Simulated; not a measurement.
# RbBiOs: a trial structure relaxed, part 2 of 3

The task: take a trial cell of RbBiOs to zero force and stress.

DFT PBE, scalar-relativistic, plane waves, PAW. The steps go on from the part before.

## (3) Coarse relaxation

Edit input.yaml of step 2 so:

```diff
@@ -23 +23,6 @@
   eigenvalues: true
+relax:
+  adjacent_minimum: "off"
+  f_tol: 0.04
+  max_steps: 70
+  cell: { stress_2d_tol: 0.16 }
```

Started as:

```bash
$ dft run input.yaml --threads 1 --pin off --max-ram 2048MiB --backend cpu --events-out ev --progress --plain --runs-dir out
```

Output:

```text
Warning: crystal.periodic: the lattice vector that does not repeat stood 0.000° off the slab's normal, 19.000 Å along it as the deck builds it. The run solves the slab on a vector along the normal, 31.879 Å long, with every atom where it was (on the deck's vector they left 14.96 Å outside them, and the widest stretch free of ions among them is 2.04 Å). A fractional position that the run reports is one of the run's cell, which starts as this one, and not of the deck's: it goes into a deck with that cell's vectors. The slab on that cell runs as it stands in a deck that lists each atom with its symbol and moment, types crystal.periodic and leaves out crystal.checkpoint, crystal.saddle_side, crystal.structure_sha256, crystal.space_group, crystal.setting, crystal.reduce_to_primitive, crystal.supercell, crystal.defects and each atom's wyckoff. Where those keys changed the vectors of the plane, lay the indices of each lattice_plane and lattice_line anew on these rows. Along the normal they count this vector already. An outside_sphere can name other atoms there (type this run's as sites). In the order of the run's atom list the slab is: crystal.lattice: [[4.17539625, 0.0, 0.0], [0.0, 4.17539625, 0.0], [0.0, 0.0, 31.87927424]]; position: [0.0, 0.0, 0.298752097312489]; position: [0.5, 0.5, 0.23464089501179314]; position: [0.5, 0.5, 0.3613576166531952];
Warning: RAYON_NUM_THREADS=1 ignored (pool sized by the plan → 1); use --threads N
crystal.periodic: the lattice vector that does not repeat stood 0.000° off the slab's normal, 19.000 Å along it as the deck builds it. The run solves the slab on a vector along the normal, 31.879 Å long, with every atom where it was (on the deck's vector they left 14.96 Å outside them, and the widest stretch free of ions among them is 2.04 Å). A fractional position that the run reports is one of the run's cell, which starts as this one, and not of the deck's: it goes into a deck with that cell's vectors. The slab on that cell runs as it stands in a deck that lists each atom with its symbol and moment, types crystal.periodic and leaves out crystal.checkpoint, crystal.saddle_side, crystal.structure_sha256, crystal.space_group, crystal.setting, crystal.reduce_to_primitive, crystal.supercell, crystal.defects and each atom's wyckoff. Where those keys changed the vectors of the plane, lay the indices of each lattice_plane and lattice_line anew on these rows. Along the normal they count this vector already. An outside_sphere can name other atoms there (type this run's as sites). In the order of the run's atom list the slab is: crystal.lattice: [[4.17539625, 0.0, 0.0], [0.0, 4.17539625, 0.0], [0.0, 0.0, 31.87927424]]; position: [0.0, 0.0, 0.298752097312489]; position: [0.5, 0.5, 0.23464089501179314]; position: [0.5, 0.5, 0.3613576166531952];
Engine: dft, x86_64-unknown-linux-gnu
[... 5 set-up lines as earlier in the session ...]
  parameter kappa = 0.804
  parameter beta = 0.06672455060314922
  exchange = pbe_x(kappa = kappa, mu = beta*pi^2/3)
  correlation = pbe_c(beta = beta)
Crystal: 3 atoms, lattice volume = 555.781 Å³
Basis set: ecut = 420 eV, 10771 PW (Γ), exchange–correlation on 60×60×432 points (8 copies of the dense FFT grid, shifted against one another)
Bands: 24, of which v1, the nominal top of the filled ones, is band 20 counted from 1 (19 counted from 0)
Symmetry: 8 space group operations
Space group: P4mm (ITA 99), of the structure as read, at distance tolerance 8.2e-5 Å
k-points: 6 of 16
Non-local potential: Rb, projectors of the file, l = 0: 3, l = 1: 2, l = 2: 2
Non-local potential: Bi, projectors of the file, l = 0: 2, l = 1: 2, l = 2: 2, l = 3: 2
Non-local potential: Os, projectors of the file, l = 0: 3, l = 1: 2, l = 2: 2, l = 3: 1
PAW form: soft (Blöchl's): semilocal exchange-correlation on the pseudo side does not see the compensation charge
PAW one-centre angular grid: Rb, 110 points (default); XC on 64 Gauss nodes
PAW one-centre angular grid: Bi, 590 points (default); XC on 64 Gauss nodes
PAW one-centre angular grid: Os, 590 points (default); XC on 64 Gauss nodes
Initial density: superposition of atomic densities (neutral atoms: chi_scale 0, normalization atom), corrected by the library's trained network
Initial wavefunctions: pseudopotential atomic-orbital guess
Functional: x = pbe(κ = 0.804, μ = 0.2195149727645171), c = pbe(β = 0.06672455060314922)
SCF iter   1: F=—  HF=-27039.823448 eV  |F-HF|=—  |Δ(HF+E_count)|=         —  Δρ=1.05e-2  dr2=5.97e0  ethr=1.77e-3  ⟨swp⟩=10.8  Hψ=877  notcnv=0
preconditioner: auto → LDOS  [metal: Δε(μ)=0.029 eV  Ē_g=5.564 eV  σ=0.100 eV  W_gap=0.16  n_scr=52 (ndim 8)  ℏωp=7.0 eV  f_vac=0.736  D(μ)=17.85/eV (n_scr^D=144)  β→1.0]
SCF iter   2: F=—  HF=-27039.867596 eV  |F-HF|=—  |Δ(HF+E_count)|=   4.41e-2  Δρ=1.55e-2  dr2=2.54e0  ethr=1.77e-3  ⟨swp⟩=2.2  Hψ=208  notcnv=0
SCF iter   3: F=—  HF=-27039.754899 eV  |F-HF|=—  |Δ(HF+E_count)|=   1.13e-1  Δρ=5.04e-3  dr2=3.09e-1  ethr=1.77e-3  ⟨swp⟩=1.5  Hψ=147  notcnv=0
SCF iter   4: F=—  HF=-27039.748158 eV  |F-HF|=—  |Δ(HF+E_count)|=   6.74e-3  Δρ=1.19e-3  dr2=8.08e-2  ethr=7.73e-4  ⟨swp⟩=2.0  Hψ=164  notcnv=0
SCF iter   5: F=—  HF=-27039.748968 eV  |F-HF|=—  |Δ(HF+E_count)|=   8.10e-4  Δρ=6.24e-4  dr2=8.02e-3  ethr=2.02e-4  ⟨swp⟩=1.2  Hψ=145  notcnv=0
SCF iter   6: F=—  HF=-27039.749084 eV  |F-HF|=—  |Δ(HF+E_count)|=   1.15e-4  Δρ=1.70e-4  dr2=4.59e-4  ethr=2.00e-5  ⟨swp⟩=1.8  Hψ=165  notcnv=0
SCF iter   7: F=—  HF=-27039.749111 eV  |F-HF|=—  |Δ(HF+E_count)|=   2.72e-5  Δρ=5.85e-5  dr2=4.73e-5  ethr=1.15e-6  ⟨swp⟩=2.3  Hψ=205  notcnv=0
SCF iter   8: F=—  HF=-27039.749333 eV  |F-HF|=—  |Δ(HF+E_count)|=   2.22e-4  Δρ=5.55e-5  dr2=6.53e-5  ethr=1.18e-7  ⟨swp⟩=2.0  Hψ=190  notcnv=0
SCF iter   9: F=—  HF=-27039.749334 eV  |F-HF|=—  |Δ(HF+E_count)|=   1.12e-6  Δρ=2.32e-5  dr2=4.66e-6  ethr=1.18e-7  ⟨swp⟩=1.2  Hψ=147  notcnv=0
SCF iter  10: F=—  HF=-27039.749334 eV  |F-HF|=—  |Δ(HF+E_count)|=   6.43e-7  Δρ=3.27e-6  dr2=1.29e-7  ethr=1.17e-8  ⟨swp⟩=1.8  Hψ=175  notcnv=0
SCF iter  11: F=-27039.749335 eV  HF=-27039.749335 eV  |F-HF|=7.82e-9  |Δ(HF+E_count)|=   9.66e-8  Δρ=1.47e-6  dr2=1.48e-8  ethr=2.50e-10  ⟨swp⟩=9.7  Hψ=765  notcnv=0
SCF 1 converged in 11 iterations: F = -27039.749335 eV  dr2 = 1.48e-8
relax step   1: F+E_penalty+E_count = -27039.74933452 eV  Δ(F+E_penalty+E_count) = +0.000e0 eV  max|allowed force component| = 9.612e-1 eV/Å  Δτ_max = 0.0000 Å  P = -2.423 N/m  Ω = 555.781 Å³  fix = [c, alpha, beta]  reactions: c -0.000 N/m  (11 SCF iters, dr2 threshold 1.00e-7 eV, accepted)
Crystal: 3 atoms, lattice volume = 544.733 Å³
Basis set: ecut = 420 eV, 10587 PW (Γ), exchange–correlation on 60×60×432 points (8 copies of the dense FFT grid, shifted against one another)
Initial density: handed on by an earlier stage of this run
Initial wavefunctions: those handed on with the density
SCF iter   1: F=—  HF=-27040.162331 eV  |F-HF|=—  |Δ(HF+E_count)|=         —  Δρ=9.72e-3  dr2=1.80e0  ethr=3.10e-3  ⟨swp⟩=10.0  Hψ=822  notcnv=0
preconditioner: auto → LDOS  [metal: Δε(μ)=0.032 eV  Ē_g=5.738 eV  σ=0.100 eV  W_gap=0.18  n_scr=52 (ndim 8)  ℏωp=7.1 eV  f_vac=0.749  D(μ)=12.90/eV (n_scr^D=80)  β→1.0]
SCF iter   2: F=—  HF=-27040.122716 eV  |F-HF|=—  |Δ(HF+E_count)|=   3.96e-2  Δρ=5.74e-3  dr2=5.75e-1  ethr=3.10e-3  ⟨swp⟩=2.0  Hψ=245  notcnv=0
SCF iter   3: F=—  HF=-27040.130102 eV  |F-HF|=—  |Δ(HF+E_count)|=   7.39e-3  Δρ=8.51e-3  dr2=2.40e-1  ethr=1.44e-3  ⟨swp⟩=3.0  Hψ=215  notcnv=0
SCF iter   4: F=—  HF=-27040.102364 eV  |F-HF|=—  |Δ(HF+E_count)|=   2.77e-2  Δρ=3.77e-3  dr2=5.52e-2  ethr=6.01e-4  ⟨swp⟩=2.2  Hψ=203  notcnv=0
SCF iter   5: F=—  HF=-27040.096730 eV  |F-HF|=—  |Δ(HF+E_count)|=   5.63e-3  Δρ=7.18e-4  dr2=8.81e-3  ethr=1.38e-4  ⟨swp⟩=2.0  Hψ=188  notcnv=0
SCF iter   6: F=—  HF=-27040.097034 eV  |F-HF|=—  |Δ(HF+E_count)|=   3.04e-4  Δρ=3.75e-4  dr2=2.57e-3  ethr=2.20e-5  ⟨swp⟩=2.0  Hψ=183  notcnv=0
SCF iter   7: F=—  HF=-27040.096961 eV  |F-HF|=—  |Δ(HF+E_count)|=   7.33e-5  Δρ=1.88e-4  dr2=7.74e-4  ethr=6.42e-6  ⟨swp⟩=1.8  Hψ=184  notcnv=0
SCF iter   8: F=—  HF=-27040.096932 eV  |F-HF|=—  |Δ(HF+E_count)|=   2.82e-5  Δρ=4.47e-5  dr2=6.35e-5  ethr=1.93e-6  ⟨swp⟩=1.7  Hψ=157  notcnv=0
SCF iter   9: F=—  HF=-27040.097170 eV  |F-HF|=—  |Δ(HF+E_count)|=   2.38e-4  Δρ=7.87e-6  dr2=6.91e-7  ethr=1.59e-7  ⟨swp⟩=2.2  Hψ=210  notcnv=0
SCF iter  10: F=-27040.097170 eV  HF=-27040.097170 eV  |F-HF|=1.98e-8  |Δ(HF+E_count)|=   2.52e-7  Δρ=3.19e-6  dr2=9.51e-8  ethr=7.50e-10  ⟨swp⟩=10.8  Hψ=850  notcnv=0
SCF 2 converged in 10 iterations: F = -27040.097170 eV  dr2 = 9.51e-8
relax step   2: F+E_penalty+E_count = -27040.09717024 eV  Δ(F+E_penalty+E_count) = -3.478e-1 eV  max|allowed force component| = 1.135e0 eV/Å  Δτ_max = 0.1949 Å  P = -1.523 N/m  Ω = 544.733 Å³  energy of the carried Pulay correction = +2.095e-4 eV  fix = [c, alpha, beta]  reactions: c -0.000 N/m  (10 SCF iters, dr2 threshold 3.00e-7 eV, accepted)
Crystal: 3 atoms, lattice volume = 541.731 Å³
Basis set: ecut = 420 eV, 10579 PW (Γ), exchange–correlation on 60×60×432 points (8 copies of the dense FFT grid, shifted against one another)
iter 1 solved again at ethr=2.06e-3 eV; its pass at ethr=3.10e-3 eV (dr2=8.26e-1 eV) is discarded
SCF iter   1: F=—  HF=-27040.572726 eV  |F-HF|=—  |Δ(HF+E_count)|=         —  Δρ=9.24e-3  dr2=8.20e-1  ethr=2.06e-3  ⟨swp⟩=1.0  Hψ=947  notcnv=0
preconditioner: auto → LDOS  [metal: Δε(μ)=0.016 eV  Ē_g=5.920 eV  σ=0.100 eV  W_gap=0.09  n_scr=52 (ndim 8)  ℏωp=7.1 eV  f_vac=0.759  D(μ)=11.39/eV (n_scr^D=70)  β→1.0]
SCF iter   2: F=—  HF=-27040.582879 eV  |F-HF|=—  |Δ(HF+E_count)|=   1.02e-2  Δρ=1.02e-2  dr2=6.60e-1  ethr=2.05e-3  ⟨swp⟩=3.0  Hψ=246  notcnv=0
SCF iter   3: F=—  HF=-27040.518902 eV  |F-HF|=—  |Δ(HF+E_count)|=   6.40e-2  Δρ=3.25e-3  dr2=5.48e-2  ethr=1.65e-3  ⟨swp⟩=2.0  Hψ=182  notcnv=0
SCF iter   4: F=—  HF=-27040.515322 eV  |F-HF|=—  |Δ(HF+E_count)|=   3.58e-3  Δρ=2.00e-3  dr2=1.99e-2  ethr=1.37e-4  ⟨swp⟩=2.0  Hψ=247  notcnv=0
SCF iter   5: F=—  HF=-27040.514126 eV  |F-HF|=—  |Δ(HF+E_count)|=   1.20e-3  Δρ=9.02e-4  dr2=5.39e-3  ethr=4.98e-5  ⟨swp⟩=2.0  Hψ=194  notcnv=0
SCF iter   6: F=—  HF=-27040.514038 eV  |F-HF|=—  |Δ(HF+E_count)|=   8.75e-5  Δρ=2.56e-4  dr2=2.94e-4  ethr=1.35e-5  ⟨swp⟩=1.8  Hψ=162  notcnv=0
SCF iter   7: F=—  HF=-27040.514267 eV  |F-HF|=—  |Δ(HF+E_count)|=   2.29e-4  Δρ=4.42e-5  dr2=2.66e-5  ethr=7.36e-7  ⟨swp⟩=2.5  Hψ=244  notcnv=0
SCF iter   8: F=—  HF=-27040.514271 eV  |F-HF|=—  |Δ(HF+E_count)|=   3.64e-6  Δρ=1.36e-5  dr2=4.09e-6  ethr=6.66e-8  ⟨swp⟩=3.0  Hψ=279  notcnv=0
SCF iter   9: F=-27040.514272 eV  HF=-27040.514271 eV  |F-HF|=2.26e-7  |Δ(HF+E_count)|=   6.93e-7  Δρ=6.50e-6  dr2=1.58e-7  ethr=7.50e-10  ⟨swp⟩=8.2  Hψ=931  notcnv=0
SCF 3 converged in 9 iterations: F = -27040.514272 eV  dr2 = 1.58e-7
relax step   3: F+E_penalty+E_count = -27040.51427167 eV  Δ(F+E_penalty+E_count) = -4.171e-1 eV  max|allowed force component| = 1.514e0 eV/Å  Δτ_max = 0.1964 Å  P = -0.139 N/m  Ω = 541.731 Å³  energy of the carried Pulay correction = +2.671e-4 eV  fix = [c, alpha, beta]  reactions: c -0.000 N/m  (9 SCF iters, dr2 threshold 3.00e-7 eV, accepted)
[... from here on, the SCF cycles and remarks between the steps are left out ...]
relax step   4: F+E_penalty+E_count = -27041.05887188 eV  Δ(F+E_penalty+E_count) = -5.446e-1 eV  max|allowed force component| = 1.901e0 eV/Å  Δτ_max = 0.1904 Å  P = +1.546 N/m  Ω = 541.622 Å³  energy of the carried Pulay correction = +2.692e-4 eV  fix = [c, alpha, beta]  reactions: c +0.000 N/m  (10 SCF iters, dr2 threshold 3.00e-7 eV, accepted)
relax step   5: F+E_penalty+E_count = -27041.67113263 eV  Δ(F+E_penalty+E_count) = -6.123e-1 eV  max|allowed force component| = 1.532e0 eV/Å  Δτ_max = 0.1949 Å  P = +3.529 N/m  Ω = 544.604 Å³  energy of the carried Pulay correction = +2.119e-4 eV  fix = [c, alpha, beta]  reactions: c +0.000 N/m  (10 SCF iters, dr2 threshold 3.00e-7 eV, accepted)
relax step   6: F+E_penalty+E_count = -27041.76607685 eV  Δ(F+E_penalty+E_count) = -9.494e-2 eV  max|allowed force component| = 2.852e0 eV/Å  Δτ_max = 0.1962 Å  P = +4.827 N/m  Ω = 556.360 Å³  energy of the carried Pulay correction = -1.086e-5 eV  fix = [c, alpha, beta]  reactions: c +0.000 N/m  (8 SCF iters, dr2 threshold 3.00e-7 eV, accepted)
relax step   7: F+E_penalty+E_count = -27042.11290410 eV  Δ(F+E_penalty+E_count) = -3.468e-1 eV  max|allowed force component| = 6.173e-1 eV/Å  Δτ_max = 0.1346 Å  P = +3.141 N/m  Ω = 574.077 Å³  energy of the carried Pulay correction = -3.379e-4 eV  fix = [c, alpha, beta]  reactions: c +0.000 N/m  (8 SCF iters, dr2 threshold 3.00e-7 eV, accepted)
relax step   8: F+E_penalty+E_count = -27042.37353984 eV  Δ(F+E_penalty+E_count) = -2.606e-1 eV  max|allowed force component| = 7.234e-1 eV/Å  Δτ_max = 0.1859 Å  P = +1.958 N/m  Ω = 609.058 Å³  energy of the carried Pulay correction = -9.544e-4 eV  fix = [c, alpha, beta]  reactions: c +0.000 N/m  (10 SCF iters, dr2 threshold 3.00e-7 eV, accepted)
relax step   9: F+E_penalty+E_count = -27042.53866937 eV  Δ(F+E_penalty+E_count) = -1.651e-1 eV  max|allowed force component| = 4.586e-2 eV/Å  Δτ_max = 0.1950 Å  P = +1.239 N/m  Ω = 649.571 Å³  energy of the carried Pulay correction = -1.624e-3 eV  fix = [c, alpha, beta]  reactions: c +0.000 N/m  (9 SCF iters, dr2 threshold 3.00e-7 eV, accepted)
relax step  10: F+E_penalty+E_count = -27042.61597323 eV  Δ(F+E_penalty+E_count) = -7.730e-2 eV  max|allowed force component| = 4.183e-1 eV/Å  Δτ_max = 0.0278 Å  P = +0.526 N/m  Ω = 698.139 Å³  energy of the carried Pulay correction = -2.370e-3 eV  fix = [c, alpha, beta]  reactions: c +0.000 N/m  (8 SCF iters, dr2 threshold 3.00e-7 eV, accepted)
relax step  11: F+E_penalty+E_count = -27042.63966652 eV  Δ(F+E_penalty+E_count) = -2.369e-2 eV  max|allowed force component| = 1.730e-1 eV/Å  Δτ_max = 0.0639 Å  P = -0.073 N/m  Ω = 731.506 Å³  energy of the carried Pulay correction = -2.851e-3 eV  fix = [c, alpha, beta]  reactions: c -0.000 N/m  (7 SCF iters, dr2 threshold 3.00e-7 eV, accepted)
relax step  12: F+E_penalty+E_count = -27042.64517559 eV  Δ(F+E_penalty+E_count) = -5.509e-3 eV  max|allowed force component| = 5.701e-2 eV/Å  Δτ_max = 0.0677 Å  P = -0.056 N/m  Ω = 731.611 Å³  energy of the carried Pulay correction = -2.852e-3 eV  fix = [c, alpha, beta]  reactions: c -0.000 N/m  (7 SCF iters, dr2 threshold 3.00e-7 eV, accepted)
relax step  13: F+E_penalty+E_count = -27042.64621441 eV  Δ(F+E_penalty+E_count) = -1.039e-3 eV  max|allowed force component| = 2.428e-2 eV/Å  Δτ_max = 0.0520 Å  P = -0.014 N/m  Ω = 730.947 Å³  energy of the carried Pulay correction = -2.843e-3 eV  fix = [c, alpha, beta]  reactions: c -0.000 N/m  (7 SCF iters, dr2 threshold 2.03e-7 eV, accepted)
relax step  14: F+E_penalty+E_count = -27042.68324426 eV  Δ(F+E_penalty+E_count) = -3.703e-2 eV  max|allowed force component| = 1.720e-2 eV/Å  Δτ_max = 0.0000 Å  P = +0.425 N/m  Ω = 730.947 Å³  fix = [c, alpha, beta]  reactions: c +0.000 N/m  stress off target by 4.25e-1 N/m on what of the cell is left free  SCF on the basis re-selected at this cell (its energy is not comparable with the rows above)  (10 SCF iters)
relax step  15: F+E_penalty+E_count = -27042.69743281 eV  Δ(F+E_penalty+E_count) = -1.419e-2 eV  max|allowed force component| = 7.552e-2 eV/Å  Δτ_max = 0.0139 Å  P = +0.159 N/m  Ω = 757.560 Å³  energy of the carried Pulay correction = -4.913e-4 eV  fix = [c, alpha, beta]  reactions: c +0.000 N/m  (7 SCF iters, dr2 threshold 2.29e-7 eV, accepted)
relax step  16: F+E_penalty+E_count = -27042.69972036 eV  Δ(F+E_penalty+E_count) = -2.288e-3 eV  max|allowed force component| = 7.492e-3 eV/Å  Δτ_max = 0.0130 Å  P = +0.011 N/m  Ω = 773.456 Å³  energy of the carried Pulay correction = -8.653e-4 eV  fix = [c, alpha, beta]  reactions: c +0.000 N/m  (6 SCF iters, dr2 threshold 3.00e-7 eV, accepted)
iter 1 solved again at ethr=1.42e-6 eV; its pass at ethr=3.10e-3 eV (dr2=5.68e-4 eV) is discarded
SCF iter   1: F=—  HF=-27042.691794 eV  |F-HF|=—  |Δ(HF+E_count)|=         —  Δρ=1.18e-4  dr2=7.75e-6  ethr=1.42e-6  ⟨swp⟩=4.3  Hψ=1401  notcnv=0
preconditioner: auto → LDOS  [metal: Δε(μ)=0.104 eV  Ē_g=6.199 eV  σ=0.100 eV  W_gap=0.45  n_scr=60 (ndim 8)  ℏωp=6.0 eV  f_vac=0.790  D(μ)=9.94/eV (n_scr^D=50)  β→1.0]
SCF iter   2: F=—  HF=-27042.700255 eV  |F-HF|=—  |Δ(HF+E_count)|=   8.46e-3  Δρ=1.16e-5  dr2=3.65e-6  ethr=1.94e-8  ⟨swp⟩=3.8  Hψ=350  notcnv=0
SCF iter   3: F=—  HF=-27042.700311 eV  |F-HF|=—  |Δ(HF+E_count)|=   5.57e-5  Δρ=7.76e-6  dr2=4.42e-7  ethr=9.12e-9  ⟨swp⟩=2.5  Hψ=231  notcnv=0
SCF iter   4: F=—  HF=-27042.700345 eV  |F-HF|=—  |Δ(HF+E_count)|=   3.38e-5  Δρ=5.70e-6  dr2=7.36e-7  ethr=1.10e-9  ⟨swp⟩=3.0  Hψ=269  notcnv=0
SCF iter   5: F=—  HF=-27042.700352 eV  |F-HF|=—  |Δ(HF+E_count)|=   7.38e-6  Δρ=1.54e-6  dr2=5.73e-8  ethr=1.10e-9  ⟨swp⟩=2.0  Hψ=178  notcnv=0
SCF iter   6: F=—  HF=-27042.700355 eV  |F-HF|=—  |Δ(HF+E_count)|=   2.43e-6  Δρ=9.84e-7  dr2=1.44e-8  ethr=1.43e-10  ⟨swp⟩=2.2  Hψ=208  notcnv=0
SCF iter   7: F=—  HF=-27042.700355 eV  |F-HF|=—  |Δ(HF+E_count)|=   4.99e-7  Δρ=1.79e-7  dr2=4.62e-10  ethr=3.60e-11  ⟨swp⟩=2.2  Hψ=193  notcnv=0
SCF iter   8: F=-27042.700355 eV  HF=-27042.700355 eV  |F-HF|=3.28e-8  |Δ(HF+E_count)|=   4.52e-9  Δρ=8.86e-8  dr2=1.54e-10  ethr=1.00e-12  ⟨swp⟩=11.0  Hψ=753  notcnv=0
SCF 17 converged in 8 iterations: F = -27042.700355 eV  dr2 = 1.54e-10
relax step  17: F+E_penalty+E_count = -27042.70035507 eV  Δ(F+E_penalty+E_count) = -6.347e-4 eV  max|allowed force component| = 8.111e-3 eV/Å  Δτ_max = 0.0000 Å  P = +0.006 N/m  Ω = 773.456 Å³  fix = [c, alpha, beta]  reactions: c +0.000 N/m  stress off target by 5.86e-3 N/m on what of the cell is left free  SCF on the basis re-selected at this cell (its energy is not comparable with the rows above)  (8 SCF iters)
basis re-selected at this cell: Δ(F+E_penalty+E_count) = -6.347e-4 eV, ΔP = -0.005 N/m vs the last step (what re-selecting the basis moved, of the pressure what is left beyond the Pulay correction that the steps carried, after the strain that the cell walked since its last selection, with what the two solves' SCF thresholds leave and, on support functions, any second-order correction that the steps lacked; it is no measure of the basis error at this ecutwfc). This SCF's stress stands 5.86e-3 N/m from its target on what of the cell is left free (relax.cell.stress_2d_tol is 1.60e-1 N/m) and its largest allowed force component is 8.11e-3 eV/Å (relax.f_tol is 4.00e-2 eV/Å): within both
SCF converged after 8 iterations
Free energy (F): -27042.700355 eV
Harris-Foulkes:  -27042.700355 eV  (|F-HF|=3.28e-8)
Internal energy: -27042.650643 eV  (E = F + TS)
E sigma→0 (E₀):  -27042.675499 eV
Entropy (-TS):   -0.049712 eV (-16.571 meV/atom)
Fermi energy:    -3.425281 eV
--- Per-component energies (eV) ---
  E_band       = -952.979862
  E_kinetic    = 1058.207176
  E_local      = -43706.944647  (includes V_loc(G=0)·N_el)
  E_nonlocal   = 732.325384
  E_hartree    = 21027.288652
  E_xc         = -543.102692
  E_vxc        = -557.521664  (∫ρ·V_xc dr)
  E_paw        = -22293.827854  (= ΣΔE_a)
  E_vpaw       = -533.623711  (= ΣTr[D̂ρ^β])
  E_aug_tail   = -0.000513  (compensation charges beyond the density's cutoff)
  E_ewald      = 16683.403850
  E_smearing   = -0.049712  (= −TS)
  E_closure    = -0.000000  (closes the sum)
  Σ components = -27042.700355   (vs F -27042.700355, Δ=0.00e0)
--- Forces (eV/Å), atoms counted from 1 ---
  atom   1  Rb     0.00000000     0.00000000     0.00199828
  atom   2  Bi     0.00000000     0.00000000     0.00610729
  atom   3  Os    -0.00000000    -0.00000000    -0.00811300
  max |Σ_I F_I| component: 7.44e-6 eV/Å
--- 2D stress c σ (N/m, compression-positive) ---
        0.005856       0.000000      -0.000000
        0.000000       0.005856      -0.000000
       -0.000000      -0.000000       0.000000
  P = ½ c Tr σ = 0.0059 N/m
--- Band table (eV; the first three rows and the last of 6) ---
  k-point 0: bands = ["-88.1491", "-48.1212", "-47.4107", "-47.4107", "-30.0106", "-26.1766", "-26.1742", "-26.1360", "-26.0822", "-26.0822", "-14.3946", "-14.0810", "-14.0810", "-13.9879", "-6.2787", "-4.9484", "-4.9484", "-4.9484", "-4.0381", "-3.7241", "-2.6460", "-2.5122", "-2.5122", "-0.6379"]
  k-point 1: bands = ["-88.1491", "-48.1212", "-47.4108", "-47.4107", "-30.0092", "-26.1769", "-26.1733", "-26.1357", "-26.0825", "-26.0822", "-14.3707", "-14.2101", "-14.0845", "-13.8903", "-6.1118", "-5.3339", "-4.9309", "-4.5976", "-3.8548", "-3.5875", "-3.1533", "-2.4691", "-2.4418", "-0.3422"]
  k-point 2: bands = ["-88.1491", "-48.1212", "-47.4109", "-47.4107", "-30.0078", "-26.1772", "-26.1723", "-26.1353", "-26.0828", "-26.0821", "-14.3708", "-14.2621", "-14.0881", "-13.8436", "-5.9636", "-5.6385", "-4.9104", "-4.1707", "-3.6334", "-3.4446", "-3.4378", "-2.4345", "-2.2610", "-1.4570"]
  k-point 5: bands = ["-88.1491", "-48.1212", "-47.4109", "-47.4109", "-30.0063", "-26.1777", "-26.1702", "-26.1347", "-26.0828", "-26.0828", "-14.2505", "-14.1556", "-14.1556", "-13.9604", "-5.9051", "-5.4920", "-5.4920", "-4.1253", "-3.8108", "-3.3269", "-3.3269", "-3.3192", "-1.6885", "-0.3198"]
--- Relaxed structure (15 steps of the walk, 15 accepted, 2 SCFs on fresh bases) ---
  F+E_penalty+E_count = -27042.70035507 eV   max|allowed force component| = 8.111e-3 eV/Å   (the final SCF, on the basis selected at the relaxed cell)
  cell:  # Å, volume = 773.4564 Å³
    - [4.925651666159824, -3.6066356538959033e-34, 5.2377106245482185e-80]
    - [-3.6066356538959033e-34, 4.925651666159824, 5.947579970055836e-97]
    - [3.999007600529754e-79, 4.5409949517902875e-96, 31.87927424]
  atoms:
    - { symbol: Rb, position: [2.7981001771130936e-17, 2.0756556338197978e-34, 0.317614814423632] }
    - { symbol: Bi, position: [0.5, 0.5, 0.2502008185842083] }
    - { symbol: Os, position: [0.5, 0.5, 0.326934975969637] }
```

Wall time 95 s (1 thread of Intel Xeon 6975P-C (Granite Rapids), shared host); peak memory 0.75 GiB.

The steps of the relaxation:

```csv
step,energy from step 1 (eV/cell),largest force component (eV/Å),area (Å²)
1,0.0000,0.9612,17.434
2,-0.3478,1.1352,17.087
3,-0.7649,1.5141,16.993
4,-1.3095,1.9009,16.990
5,-1.9218,1.5318,17.083
6,-2.0167,2.8520,17.452
7,-2.3636,0.6173,18.008
8,-2.6242,0.7234,19.105
9,-2.7893,0.0459,20.376
10,-2.8666,0.4183,21.899
11,-2.8903,0.1730,22.946
12,-2.8958,0.0570,22.949
13,-2.8969,0.0243,22.929
14,-2.9339,0.0172,22.929
15,-2.9481,0.0755,23.763
16,-2.9504,0.0075,24.262
17,-2.9510,0.0081,24.262
```

Step 1 is the start. The plane-wave basis is chosen anew at steps 14, 17, where the geometry repeats and the energy can jump. The program itself set the box along c to 31.9 Å, to cut off the images.

```csv
,before,after
a (Å),4.175,4.926
b (Å),4.175,4.926
γ (°),90.0,90.0
area (Å²/atom),5.81,8.09
thickness between outermost nuclei (Å),4.04,2.45
shortest distance (Å),3.564,2.446
layer group,p4mm (No. 55),p4mm (No. 55)
```

(Continued in part 3 of 3.)
